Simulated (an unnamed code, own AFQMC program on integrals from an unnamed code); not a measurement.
# WN (doublet): quantum Monte Carlo beside coupled cluster at distance W1–N2 = 1.502 Å, def2-SVP, part 2 of 2

unnamed code, Gaussian basis, and an in-house AFQMC program on its integrals; all values are calculated; def2-SVP, frozen cores. The steps go on from the part before.

**9. Phaseless AFQMC, CISD trial on UHF**

It reads the integrals that the CCSD(T) run on this determinant wrote.

Run with:

```
$ afqmc ham --method phaseless --trial cisd --walkers 60 --populations 1 --least-time 40 --time-step 0.005 --steps-per-block 50 --equilibration-blocks 40 --max-blocks 300 --target-error 0.0004 --factor-cut 1e-05 --start spin_pure --seed 1233 --release-times 0.24,0.6,1.2,2,3,4.2 --release-step 0.04 --release-every 4 --taylor-order 6
```

Standard output:

```text
orbitals 41  electrons 6 5  factors 344 of 459
reference energy -120.64299303 Eh
CCSD correlation -0.31031837 Eh in 30 cycles, weight of the determinant in the CISD state 0.7973
energy of the start -120.994270 Eh
 block  time / (1/Eh)  mean weight  energy / Eh
     1     0.250  0.9990  -120.966832
     2     0.500  1.0005  -120.966709
     3     0.750  0.9996  -120.963649
     4     1.000  1.0006  -120.965943
     5     1.250  0.9997  -120.962753
     6     1.500  0.9977  -120.962663
     7     1.750  0.9988  -120.972873
     8     2.000  0.9999  -120.962440
     9     2.250  1.0022  -120.965201
    10     2.500  1.0002  -120.980696
    17     4.250  0.9982  -120.969118
    25     6.250  1.0009  -120.971843
    33     8.250  0.9988  -120.975492
    41    10.250  0.9999  -120.979162
    49    12.250  1.0015  -120.962197
    57    14.250  1.0030  -120.968685
    65    16.250  1.0002  -120.959193
    73    18.250  1.0018  -120.969826
    81    20.250  1.0011  -120.962012
    89    22.250  1.0013  -120.964975
    97    24.250  1.0024  -120.956779
   105    26.250  0.9988  -120.975149
   113    28.250  0.9996  -120.960540
   121    30.250  1.0021  -120.964961
   129    32.250  1.0009  -120.955812
   137    34.250  0.9993  -120.959712
   145    36.250  1.0012  -120.970014
   153    38.250  0.9993  -120.961512
   161    40.250  1.0003  -120.957242
   169    42.250  0.9990  -120.969872
   177    44.250  0.9999  -120.958574
   185    46.250  0.9989  -120.959227
   193    48.250  1.0021  -120.976309
   201    50.250  1.0010  -120.963374
   209    52.250  1.0008  -120.967056
   217    54.250  0.9990  -120.976515
   225    56.250  0.9997  -120.964935
   233    58.250  1.0010  -120.966612
   241    60.250  0.9975  -120.966036
   249    62.250  0.9940  -120.956079
   257    64.250  1.0005  -120.953998
   265    66.250  1.0021  -120.961196
   273    68.250  0.9975  -120.961993
   281    70.250  1.0000  -120.972059
   289    72.250  0.9984  -120.961616
   297    74.250  0.9993  -120.976315
   305    76.250  1.0033  -120.965328
   313    78.250  1.0003  -120.970899
   321    80.250  0.9970  -120.969428
   329    82.250  1.0001  -120.967318
   337    84.250  1.0013  -120.982914
blocks merged  error / Eh  count
     1  0.000525  300
     2  0.000607  150
     4  0.000661  75
     8  0.000679  37
    16  0.000611  18
    32  0.000704  9
released: time / (1/Eh)  energy / Eh  error  mean overlap
  0.24  -120.964984  0.000853  1.0000
  0.60  -120.966873  0.000887  0.9895
  1.20  -120.966514  0.000829  1.0061
  2.00  -120.968280  0.001151  1.0124
  3.00  -120.969084  0.001911  0.9894
  4.20  -120.967337  0.003489  0.9697
energy -120.966217 +/- 0.000679 Eh
```

Energy -3291.6585 ± 0.0185 eV. Caveats: constraint bias not in the error; error above the target; other amplitudes.

**10. CCSD(T) on ROHF**

The input, in.yaml:

```yaml
crystal:
  periodic: [false, false, false]
  atoms:
    - {symbol: W, position_ang: [0.000000, 0.000000, 0.000000]}
    - {symbol: N, position_ang: [0.000000, 0.000000, 1.502000]}
basis:
  gaussian: {orbitals: def2-SVP}
magnetization: {spin_polarized: false, initial_magnetization: 1}
correlation: {method: ccsd_t, electrons: outside_noble_gas, hamiltonian_folder: ham}
```

Run with:

```
$ dft run in.yaml --threads 1 --pin off --events-out ev --progress --plain --max-ram 1382MiB
```

Standard output, cut to the lines that bear on the results:

```text
Functional definition: HF
  name "HF"
  cite "Fock, Z. Phys. 61, 126 (1930) doi:10.1007/BF01340294"
  parent pbe
[...]
459 factors; integrals over basis functions are off by at most 1.0e-3 eV
[...]
mean field -3282.50152722 eV, -120.6297061660 hartree, gradient 2.6e-6 eV, S^2 0.750000; 8 other end points of the search recorded, 0 dependent functions left out
[...]
determinant -3282.50152722 eV, -120.6297061660 hartree, with singles and doubles -3291.12243743 eV, -120.9465187726 hartree
determinant -3281.93759864 eV, -120.6089821727 hartree, with singles and doubles -3290.25972939 eV, -120.9148148369 hartree
determinant -3280.36255280 eV, -120.5511003057 hartree, with singles and doubles -3288.98958202 eV, -120.8681377822 hartree
determinant -3279.07944264 eV, -120.5039468771 hartree, with singles and doubles -3287.32842164 eV, -120.8070912639 hartree
determinant -3279.05876547 eV, -120.5031870050 hartree, with singles and doubles -3287.38751450 eV, -120.8092628864 hartree
unrestricted determinant -3282.86308119 eV, -120.6429930291 hartree, S^2 1.5295
5 core orbitals not correlated: weight in the atoms' cores, before any rotation towards them, 0.971 or more for the frozen orbitals, at most 0.021 for the correlated occupied ones
reference -3282.50152722 eV, -120.6297061660 hartree; 6, 5 occupied and 35, 36 virtual orbitals, 459 factors
second order -9.18209908 eV of doubles, -0.01474151 eV of singles
cycle   1  -8.61880190 eV  change    2.1e-3 eV  update   2.6e-3
[...]
cycle   8  -8.62158841 eV  change   -1.6e-6 eV  update   6.6e-6
perturbative correction -0.46723849 eV, -0.0171706977 hartree
Total energy: -3291.59035412 eV, -120.9637143939 hartree
```

It took 17 s on 1 thread of Intel Xeon Platinum 8175M at 2.50GHz (Skylake/Cascade Lake), shared host.

From the report: correlation -9.0888 eV; T1 0.027; largest double amplitude 0.12.

This run also writes the integrals to the folder ham.

**11. Phaseless AFQMC, CISD trial on ROHF**

It reads the integrals that the CCSD(T) run on this determinant wrote.

Run with:

```
$ afqmc ham --method phaseless --trial cisd --walkers 60 --populations 1 --least-time 40 --time-step 0.005 --steps-per-block 50 --equilibration-blocks 40 --max-blocks 300 --target-error 0.0004 --factor-cut 1e-05 --start spin_pure --seed 1233 --release-times 0.24,0.6,1.2,2,3,4.2 --release-step 0.04 --release-every 4 --taylor-order 6
```

Standard output:

```text
orbitals 41  electrons 6 5  factors 344 of 459
reference energy -120.62970617 Eh
CCSD correlation -0.31683718 Eh in 14 cycles, weight of the determinant in the CISD state 0.8420
energy of the start -120.946541 Eh
 block  time / (1/Eh)  mean weight  energy / Eh
     1     0.250  0.9994  -120.940824
     2     0.500  1.0004  -120.945560
     3     0.750  0.9999  -120.951025
     4     1.000  1.0015  -120.948773
     5     1.250  0.9999  -120.951806
     6     1.500  0.9981  -120.952657
     7     1.750  0.9984  -120.954820
     8     2.000  1.0000  -120.961936
     9     2.250  1.0020  -120.951084
    10     2.500  0.9987  -120.966113
    17     4.250  0.9980  -120.979988
    25     6.250  0.9996  -120.979050
    33     8.250  0.9976  -120.968715
    41    10.250  0.9995  -120.969028
    49    12.250  1.0011  -120.967295
    57    14.250  1.0024  -120.977141
    65    16.250  1.0003  -120.955043
    73    18.250  1.0019  -120.962821
    81    20.250  1.0015  -120.951122
    89    22.250  1.0010  -120.958278
    97    24.250  1.0015  -120.960920
   105    26.250  0.9977  -120.963248
   113    28.250  1.0003  -120.953775
   121    30.250  1.0010  -120.983295
   129    32.250  0.9985  -120.952123
   137    34.250  0.9991  -120.973119
   145    36.250  1.0010  -120.947154
   153    38.250  0.9993  -120.959608
   161    40.250  1.0009  -120.953070
   169    42.250  0.9992  -120.978341
   177    44.250  1.0021  -120.962844
   185    46.250  0.9993  -120.964307
   193    48.250  1.0009  -120.962064
   201    50.250  1.0014  -120.985355
   209    52.250  1.0002  -120.950624
   217    54.250  1.0000  -120.961420
   225    56.250  1.0001  -120.977907
   233    58.250  1.0011  -120.973090
   241    60.250  0.9982  -120.962964
   249    62.250  0.9957  -120.957029
   257    64.250  0.9983  -120.947214
   265    66.250  1.0015  -120.953654
   273    68.250  0.9969  -120.965109
   281    70.250  0.9985  -120.951364
   289    72.250  0.9989  -120.946534
   297    74.250  0.9987  -120.971634
   305    76.250  1.0019  -120.982678
   313    78.250  1.0001  -120.980612
   321    80.250  0.9962  -120.952859
   329    82.250  1.0001  -120.972419
   337    84.250  1.0004  -120.975138
blocks merged  error / Eh  count
     1  0.000705  300
     2  0.000860  150
     4  0.000994  75
     8  0.001142  37
    16  0.001051  18
    32  0.001082  9
released: time / (1/Eh)  energy / Eh  error  mean overlap
  0.24  -120.965075  0.001107  1.0011
  0.60  -120.964699  0.001011  0.9999
  1.20  -120.964368  0.001328  1.0138
  2.00  -120.964899  0.001503  1.0263
  3.00  -120.965415  0.003251  0.9938
  4.20  -120.968320  0.003926  0.9062
energy -120.964154 +/- 0.001142 Eh
```

Hardware: 1 thread of Intel Xeon Platinum 8175M at 2.50GHz (Skylake/Cascade Lake), shared host.

Energy -3291.6023 ± 0.0311 eV. Caveats: constraint bias not in the error; error above the target.

**12. All levels side by side**

On the UHF determinant, counted from CCSD(T) (a yardstick, not exact):

| level | energy (eV) | from CCSD(T) (kJ/mol) | statistical error (kJ/mol) |
| --- | --- | --- | --- |
| HF | -3282.8631 | +862.6 |  |
| MP2 | -3291.7616 | +4.0 |  |
| CCSD | -3291.3073 | +47.9 |  |
| CCSD(T) | -3291.8035 | 0.0 |  |
| Phaseless AFQMC, CISD trial, step 0.005, 60 walkers | -3291.6585 | +14.0 | 1.8 |

On the ROHF determinant, counted from CCSD(T) (a yardstick, not exact):

```csv
level,energy (eV),from CCSD(T) (kJ/mol),statistical error (kJ/mol)
HF,-3282.5015,+876.9,
MP2,-3291.6984,-10.4,
CCSD,-3291.1231,+45.1,
CCSD(T),-3291.5904,0.0,
"Phaseless AFQMC, CISD trial, step 0.005, 60 walkers",-3291.6023,-1.2,3.0
```

The functionals' totals stand on their own zeros and serve differences with other points: PBE -3309.649 eV; r2SCAN -3310.226 eV; PBE0 -3307.994 eV; B3LYP -3310.673 eV; wB97M-V -3306.932 eV; B2PLYP -3303.276 eV.

**13. Results**

This closing draws on all 2 parts.

| quantity | value |
| --- | --- |
| Phaseless AFQMC, CISD trial on UHF from CCSD(T) | +14.0 ± 1.8 kJ/mol |
| Phaseless AFQMC, CISD trial on ROHF from CCSD(T) | -1.2 ± 3.0 kJ/mol |

In words: On UHF the phaseless walk with the CISD trial lies +14.0 kJ/mol from CCSD(T), 8 times its error bar. On ROHF the phaseless walk with the CISD trial lies -1.2 kJ/mol from CCSD(T), within three error bars. Error bars are statistical and leave out the constraint, the time step and what remains of the start. W carries a core potential, and spin-orbit coupling is left out.
